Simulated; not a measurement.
# C: a line through an energy map, part 2 of 2

How does the energy of C (P6_3/mmc, No. 194; 4 atoms in the cell) vary with equal normal strain along x, y and z, at amplitude of mode 4 (531 cm⁻¹) = 0.000 Å?

DFT LDA, scalar-relativistic, plane waves, PAW. The steps go on from the part before.

### Step 6. Point (0.000 Å, 1.67 %)

A COD entry behind a cell of this session may itself be a prediction, so a difference from it is no test against experiment.

input.yaml reads:

```yaml
crystal:
  lattice:
    - [2.5245742974, 0.0, 0.0]
    - [-1.2622871487, 2.1863454753, 0.0]
    - [0.0, 0.0, 4.2049813168]
  atoms:
    - { symbol: C, position: [0.3333333333, 0.6666666667, 0.0628256308] }
    - { symbol: C, position: [0.6666666667, 0.3333333333, 0.5628256308] }
    - { symbol: C, position: [0.3333333333, 0.6666666667, 0.4371743692] }
    - { symbol: C, position: [0.6666666667, 0.3333333333, 0.9371743692] }
basis:
  ecutwfc: 520.0
kpoints:
  mp_grid: { grid: [12, 12, 6] }
hamiltonian:
  xc: lda
  pseudopotentials: { kind: paw, paw: { folder: soft_1 } }
scf:
  occupations: { method: gaussian, width: 0.05 }
output:
  forces: true
  stress: true
  eigenvalues: true
  write_density: true
  write_potential: true
  elf: true
  volumetric_format: npy
```

Command:

```bash
$ dft run input.yaml --threads 1 --pin off --max-ram 2048MiB --backend cpu --events-out ev --progress --plain --runs-dir out
```

What it wrote, cut to the lines that bear on the results:

```text
Warning: <dir> the record states the generating functional pbe (its physics header spells it `PBE`), which answers neither for hamiltonian.xc's functional nor for the lda family's — results may be inconsistent (PPs are generated against a specific XC)
Warning: RAYON_NUM_THREADS=1 ignored (pool sized by the plan → 1); use --threads N
[...]
Pseudopotentials: kind: paw
Pseudopotential: C, paw, valence charge 4, recommended cutoff 420 eV (normal), <dir>
Functional definition: SPW92
[...]
Crystal: 4 atoms, lattice volume = 23.210 Å³
Basis set: ecut = 520 eV, 627 PW (Γ)
Bands: 12, of which v1, the nominal top of the filled ones, is band 8 counted from 1 (7 counted from 0)
Symmetry: 24 space group operations
Space group: P63/mmc (ITA 194), of the structure as read, at distance tolerance 2.9e-5 Å
k-points: 76 of 864
[...]
SCF iter   1: F=—  HF=-973.084161 eV  |F-HF|=—  |Δ(HF+E_count)|=         —  Δρ=1.34e-1  dr2=2.99e0  ethr=3.10e-3  ⟨swp⟩=5.0  Hψ=4732  notcnv=0
[...]
SCF iter   6: F=-971.812559 eV  HF=-971.812559 eV  |F-HF|=8.47e-10  |Δ(HF+E_count)|=   4.55e-9  Δρ=5.77e-6  dr2=2.26e-9  ethr=5.16e-10  ⟨swp⟩=6.2  Hψ=4827  notcnv=0
[...]
SCF converged after 6 iterations
Free energy (F): -971.812559 eV
[...]
E sigma→0 (E₀):  -971.812559 eV
Fermi energy:    14.560106 eV
[...]
--- Forces (eV/Å), atoms counted from 1 ---
  atom   1  C      0.00000000    -0.00000000    -0.05749959
  atom   2  C      0.00000000     0.00000000    -0.05749959
  atom   3  C      0.00000000    -0.00000000     0.05749959
  atom   4  C      0.00000000     0.00000000     0.05749959
[...]
--- Stress (GPa, compression-positive) ---
      -21.125970       0.000000       0.000000
       -0.000000     -21.125970       0.000000
        0.000000       0.000000     -21.516253
  P = ⅓ Tr σ = -21.2561 GPa (-212.561 kbar)
--- Band table (eV; the first three rows and the last of 76) ---
  k-point 0: bands = ["-8.3688", "-2.8614", "-0.4640", "9.9634", "9.9634", "12.4835", "12.9635", "12.9635", "17.8523", "17.8523", "18.1853", "20.9643"]
[...]
```

Wall time 2.5 s (1 thread of Arm Neoverse V1, shared host); peak memory 0.28 GiB.

Density in a lattice plane of the grid's cell (edges 2.52 and 4.20 Å, at 0.333 of the third edge), which holds C.

Values in e/Å³, 12 rows by 8 columns:
```
0.71 0.49 0.53 0.89 1.51 1.62 1.66 1.32
0.41 0.24 0.28 0.54 1.13 1.69 1.54 0.90
0.30 0.16 0.19 0.40 0.91 1.44 1.29 0.71
0.41 0.24 0.28 0.54 1.13 1.69 1.54 0.90
0.71 0.49 0.53 0.89 1.51 1.62 1.66 1.32
0.94 0.75 0.79 1.08 1.57 1.70 1.70 1.40
0.71 0.69 0.70 0.75 0.86 0.93 0.91 0.80
0.41 0.47 0.46 0.40 0.35 0.33 0.32 0.35
0.30 0.37 0.36 0.28 0.20 0.17 0.17 0.21
0.41 0.47 0.46 0.40 0.35 0.33 0.32 0.35
0.71 0.69 0.70 0.75 0.86 0.93 0.91 0.80
0.94 0.75 0.79 1.08 1.57 1.70 1.70 1.40
```
Columns run along the first of these edges and rows up along the second, over one cell in 8 and 12 even steps from the bottom left corner. Atoms in the plane (fractional): C at (0.67, 0.56), C at (0.67, 0.94).

ELF in the same plane.

Ten even steps from '0' (0.05) to '9' (0.92):
```
76557875200268
64345664200257
42113466555565
21001367899875
20001368999975
21001367899875
42113466555565
64345664200257
76557875200268
87667887412488
76567887644688
65555666555566
44444433333334
23443211000011
23443210000001
23443211000011
44444433333334
65555666555566
76567887644688
87667887412488
```
Columns run along the first of these edges and rows up along the second, over one cell in 14 and 20 even steps from the bottom left corner. Atoms in the plane (fractional): C at (0.67, 0.56), C at (0.67, 0.94).

Both are smooth fields of the valence electrons: close to the nuclei they are not physical.

Outside the cores ELF peaks at 0.94 on the C–C line, 0.8 Å from C.

Energy on the map's scale: 78 meV.

### Step 7. Grid point (0.000 Å, 2.50 %)

input.yaml: that of step 6 with these lines changed.

```diff
@@ -2,5 +2,5 @@
   lattice:
-    - [2.5245742974, 0.0, 0.0]
-    - [-1.2622871487, 2.1863454753, 0.0]
-    - [0.0, 0.0, 4.2049813168]
+    - [2.5451840807, 0.0, 0.0]
+    - [-1.2725920404, 2.2041940712, 0.0]
+    - [0.0, 0.0, 4.239309383]
   atoms:
```

Command:

```bash
$ dft run input.yaml --threads 1 --pin off --max-ram 2048MiB --backend cpu --events-out ev --progress --plain --runs-dir out
```

What it wrote, cut to the lines that bear on the results:

```text
Warning: <dir> the record states the generating functional pbe (its physics header spells it `PBE`), which answers neither for hamiltonian.xc's functional nor for the lda family's — results may be inconsistent (PPs are generated against a specific XC)
Warning: RAYON_NUM_THREADS=1 ignored (pool sized by the plan → 1); use --threads N
[...]
[... 3 set-up lines as earlier in the session ...]
[...]
Crystal: 4 atoms, lattice volume = 23.783 Å³
Basis set: ecut = 520 eV, 651 PW (Γ)
Bands: 12, of which v1, the nominal top of the filled ones, is band 8 counted from 1 (7 counted from 0)
[... 2 set-up lines as earlier in the session ...]
k-points: 76 of 864
[...]
SCF iter   1: F=—  HF=-972.904962 eV  |F-HF|=—  |Δ(HF+E_count)|=         —  Δρ=1.28e-1  dr2=2.82e0  ethr=3.10e-3  ⟨swp⟩=4.8  Hψ=4654  notcnv=0
[...]
SCF iter   6: F=-971.720046 eV  HF=-971.720046 eV  |F-HF|=9.43e-10  |Δ(HF+E_count)|=   4.72e-9  Δρ=5.77e-6  dr2=2.41e-9  ethr=5.22e-10  ⟨swp⟩=6.0  Hψ=4907  notcnv=0
[...]
SCF converged after 6 iterations
Free energy (F): -971.720046 eV
[...]
E sigma→0 (E₀):  -971.720046 eV
Fermi energy:    14.158167 eV
[...]
--- Forces (eV/Å), atoms counted from 1 ---
  atom   1  C      0.00000000    -0.00000000    -0.08400312
  atom   2  C     -0.00000000     0.00000000    -0.08400312
  atom   3  C      0.00000000     0.00000000     0.08400312
  atom   4  C     -0.00000000    -0.00000000     0.08400312
[...]
--- Stress (GPa, compression-positive) ---
      -30.108432      -0.000000       0.000000
        0.000000     -30.108432       0.000000
        0.000000       0.000000     -30.650013
  P = ⅓ Tr σ = -30.2890 GPa (-302.890 kbar)
--- Band table (eV; the first three rows and the last of 76) ---
  k-point 0: bands = ["-8.4783", "-3.1035", "-0.6266", "9.5977", "9.5977", "12.0628", "12.5254", "12.5254", "17.3701", "17.3701", "17.6837", "20.2317"]
[...]
```

Wall time 2.6 s (1 thread of Arm Neoverse V1, shared host); peak memory 0.28 GiB.

On the map this point reads 170 meV.

### Step 8. Variant: chi_scale 0.0, ecutwfc left out

input.yaml: that of step 7 with these lines changed.

```diff
@@ -10,4 +10,2 @@
     - { symbol: C, position: [0.6666666667, 0.3333333333, 0.9371743692] }
-basis:
-  ecutwfc: 520.0
 kpoints:
@@ -19,9 +17,6 @@
   occupations: { method: gaussian, width: 0.05 }
+  initial_density: { chi_scale: 0.0 }
 output:
   forces: true
+  eigenvalues: true
   stress: true
-  eigenvalues: true
-  write_density: true
-  write_potential: true
-  elf: true
-  volumetric_format: npy
```

Command:

```bash
$ dft run input.yaml --threads 1 --pin off --max-ram 2048MiB --backend cpu --events-out ev --progress --plain --runs-dir out
```

What it wrote, cut to the lines that bear on the results:

```text
Warning: <dir> the record states the generating functional pbe (its physics header spells it `PBE`), which answers neither for hamiltonian.xc's functional nor for the lda family's — results may be inconsistent (PPs are generated against a specific XC)
Warning: RAYON_NUM_THREADS=1 ignored (pool sized by the plan → 1); use --threads N
[...]
[... 3 set-up lines as earlier in the session ...]
[...]
Crystal: 4 atoms, lattice volume = 23.783 Å³
Basis set: ecut = 420 eV, 465 PW (Γ)
Bands: 12, of which v1, the nominal top of the filled ones, is band 8 counted from 1 (7 counted from 0)
[... 2 set-up lines as earlier in the session ...]
k-points: 76 of 864
[...]
SCF iter   1: F=—  HF=-972.895646 eV  |F-HF|=—  |Δ(HF+E_count)|=         —  Δρ=1.28e-1  dr2=2.82e0  ethr=3.10e-3  ⟨swp⟩=4.8  Hψ=4636  notcnv=0
[...]
SCF iter   6: F=-971.710729 eV  HF=-971.710729 eV  |F-HF|=1.62e-9  |Δ(HF+E_count)|=   1.03e-8  Δρ=7.03e-6  dr2=3.74e-9  ethr=5.91e-10  ⟨swp⟩=2.1  Hψ=3156  notcnv=0
[...]
SCF converged after 6 iterations
Free energy (F): -971.710729 eV
[...]
E sigma→0 (E₀):  -971.710729 eV
Fermi energy:    14.158074 eV
[...]
--- Forces (eV/Å), atoms counted from 1 ---
  atom   1  C      0.00000000    -0.00000000    -0.08372647
  atom   2  C     -0.00000000    -0.00000000    -0.08372647
  atom   3  C      0.00000000     0.00000000     0.08372647
  atom   4  C     -0.00000000    -0.00000000     0.08372647
[...]
--- Stress (GPa, compression-positive) ---
      -30.112097       0.000000       0.000000
        0.000000     -30.112097       0.000000
        0.000000       0.000000     -30.604166
  P = ⅓ Tr σ = -30.2761 GPa (-302.761 kbar)
--- Band table (eV; the first three rows and the last of 76) ---
  k-point 0: bands = ["-8.4786", "-3.1040", "-0.6267", "9.5981", "9.5981", "12.0635", "12.5250", "12.5250", "17.3701", "17.3701", "17.6855", "20.2315"]
[...]
```

It took 1.4 s on 1 thread of Arm Neoverse V1, shared host; peak memory 0.24 GiB.

```csv
run,ending,energy change,pressure (GPa),gap (eV),force (eV/Å),cycles,time
step 7,converged,0,-30.3,3.27,0.08,6,2.6 s
variant,converged,+2.3 meV/atom,-30.3,3.27,0.08,6,1.4 s
```

Changing the start and cutoff moves the energy by +2.3 meV/atom.

### Step 9. Results

This closing draws on all 2 parts.

```
equal normal strain along x, y and z (%)  step  energy (meV)  slope (meV per %)  pressure (GPa)  band gap on the k-mesh (eV)  largest force on an atom (eV/Å)
                                   −2.50     3           194               −161              41                         2.76                            0.102
                                   −1.67     –            85               −104              26                         2.86                            0.066
                                   −0.83     4            20                −50              12                         2.95                            0.032
                                    0.00     –             0                  0               0                         3.03                            0.001
                                    0.83     5            20                 47             −11                         3.12                            0.029
                                    1.67     6            78                 91             −21                         3.19                            0.057
                                    2.50     7           170                132             −30                         3.27                            0.084
```

Energies count from the relaxed high-symmetry cell. Rows without a step come from runs not printed here or follow by symmetry. Slopes come from the forces (and the stress, where the cell changes), not from differences of energies.

```csv
run,outcome
"step 8, run with chi_scale 0.0, ecutwfc left out (against step 7)",+2.3 meV/atom
```

**Reading.** Along the line the energy is lowest at 0.00 %, 0 meV from the zero. Energies and slopes round the minimum, fitted together, put the minimum at 0.000 %, with a curvature of about 58 meV per %². The highest point computed, at −2.50 %, lies 194 meV above the lowest. This is one cut through a surface in two coordinates; it holds the lowest point sampled, which need not be a minimum.

The gaps are Kohn-Sham values of a semilocal functional, not quasiparticle or optical gaps. Such gaps usually fall short of the measured ones.
